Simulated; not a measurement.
# MgZn3S4: a trial structure relaxed, part 2 of 2

Aim: relax MgZn3S4 from this start, structure listed in a database for this formula (C2/m, No. 12), and see where it ends.

DFT PBE, scalar-relativistic, plane waves, PAW. The steps go on from the part before.

## 4. Variant: ecutwfc 600 eV

input.yaml reads:

```yaml
crystal:
  lattice:
    - [6.0605407283, -1.8283544628, -0.0605257033]
    - [6.0605407283, 1.8283544628, -0.0605257033]
    - [-1.1608477114, 0.0, 6.1957785289]
  atoms:
    - { symbol: Mg, position: [0.0, 0.0, 0.0] }
    - { symbol: Zn, position: [0.7537563214, 0.7537563214, 0.2479378135] }
    - { symbol: Zn, position: [0.5, 0.5, 0.5] }
    - { symbol: Zn, position: [0.2462436786, 0.2462436786, 0.7520621865] }
    - { symbol: S, position: [0.123719024, 0.123719024, 0.3991960773] }
    - { symbol: S, position: [0.876280976, 0.876280976, 0.6008039227] }
    - { symbol: S, position: [0.6289341398, 0.6289341398, 0.895864008] }
    - { symbol: S, position: [0.3710658602, 0.3710658602, 0.104135992] }
basis:
  ecutwfc: "600 eV"
kpoints:
  mp_grid: { grid: [10, 10, 6] }
hamiltonian:
  xc: pbe
scf:
  occupations: { method: gaussian, width: 0.01 }
output:
  forces: true
  eigenvalues: true
  stress: true
```

Command:

```console
> dft run input.yaml --threads 1 --pin off --max-ram 2560MiB --backend cpu --events-out ev --progress --plain --runs-dir out
```

What it wrote, shortened:

```text
Warning: RAYON_NUM_THREADS=1 ignored (pool sized by the plan → 1); use --threads N
[...]
Pseudopotentials: kind: paw
Pseudopotential: Mg, paw, valence charge 10, recommended cutoff 420 eV (normal), Mg.paw
Pseudopotential: Zn, paw, valence charge 12, recommended cutoff 420 eV (normal), Zn.paw
Pseudopotential: S, paw, valence charge 6, recommended cutoff 420 eV (normal), S.paw
Functional definition: PBE
[...]
Crystal: 8 atoms, lattice volume = 137.052 Å³
Basis set: ecut = 600 eV, 4567 PW (Γ), exchange–correlation on 108×108×108 points (8 copies of the dense FFT grid, shifted against one another)
Bands: 43, of which v1, the nominal top of the filled ones, is band 35 counted from 1 (34 counted from 0)
Symmetry: 4 space group operations
Space group: C2/m (ITA 12), of the structure as read, at distance tolerance 5.2e-5 Å
k-points: 172 of 600
[...]
SCF iter   7: F=-15494.987628 eV  HF=-15494.987628 eV  |F-HF|=3.44e-8  |Δ(HF+E_count)|=   6.77e-8  Δρ=5.28e-6  dr2=2.57e-8  ethr=1.43e-10  ⟨swp⟩=9.6  Hψ=35593  notcnv=0
[...]
SCF converged after 7 iterations
Free energy (F): -15494.987628 eV
[...]
E sigma→0 (E₀):  -15494.987628 eV
Fermi energy:    7.953728 eV
[...]
--- Forces (eV/Å), atoms counted from 1 ---
  atom   1  Mg     0.00000000     0.00000000     0.00000000
  atom   2  Zn     0.00659594    -0.00000000     0.00085994
  atom   3  Zn     0.00000000     0.00000000    -0.00000000
  atom   4  Zn    -0.00659594     0.00000000    -0.00085994
  atom   5  S      0.00342884     0.00000000     0.00492358
  atom   6  S     -0.00342884    -0.00000000    -0.00492358
  atom   7  S     -0.00665621     0.00000000    -0.00661669
  atom   8  S      0.00665621    -0.00000000     0.00661669
[...]
--- Stress (GPa, compression-positive) ---
       -0.025336      -0.000000       0.008186
       -0.000000      -0.025235       0.000000
        0.008186       0.000000       0.025129
  P = ⅓ Tr σ = -0.0085 GPa (-0.085 kbar)
--- Band table (eV; the first three rows and the last of 172) ---
[...]
```

Wall time 1.9 min (1 thread of Arm Neoverse V1, shared host); peak memory 1.3 GiB.

| run | ending | energy change | pressure (GPa) | gap (eV) | force (eV/Å) | cycles | time |
| --- | --- | --- | --- | --- | --- | --- | --- |
| step 3 | converged | 0 | 0.0 | 0.70 | 0.01 | - | 9.2 min |
| variant | converged | -1.3 meV/atom | 0.0 | 0.71 | 0.01 | 7 | 1.9 min |

Changing the cutoff moves the energy by -1.3 meV/atom. More plane waves (600 against 420 eV) lower the energy, so the reference carries at least that much basis error.

## 5. Results

What follows sums up all 2 parts. Changes of volume or cell count from the first structure of part 1.

Formation energies count from the elements, computed with the same settings in runs not shown here.

```
                          quantity                                                                        value
               cell (conventional)  a = 12.122 Å, b = 3.657 Å, c = 6.304 Å, α = 90.00°, β = 101.18°, γ = 90.00°
                       space group                                                                C2/m (No. 12)
                            volume                                                                17.13 Å³/atom
                   gap on the mesh                                                                      0.70 eV
formation energy from the elements                                                               -0.731 eV/atom
```

What this shows: The space group stayed C2/m, and from the first guess the volume went from 16.92 to 17.13 Å³/atom. With -0.73 eV/atom it lies under the elements, which doesn't yet make it stable against other compounds of them.

The gaps are Kohn-Sham values of a semilocal functional, not quasiparticle or optical gaps. Such gaps usually fall short of the measured ones.
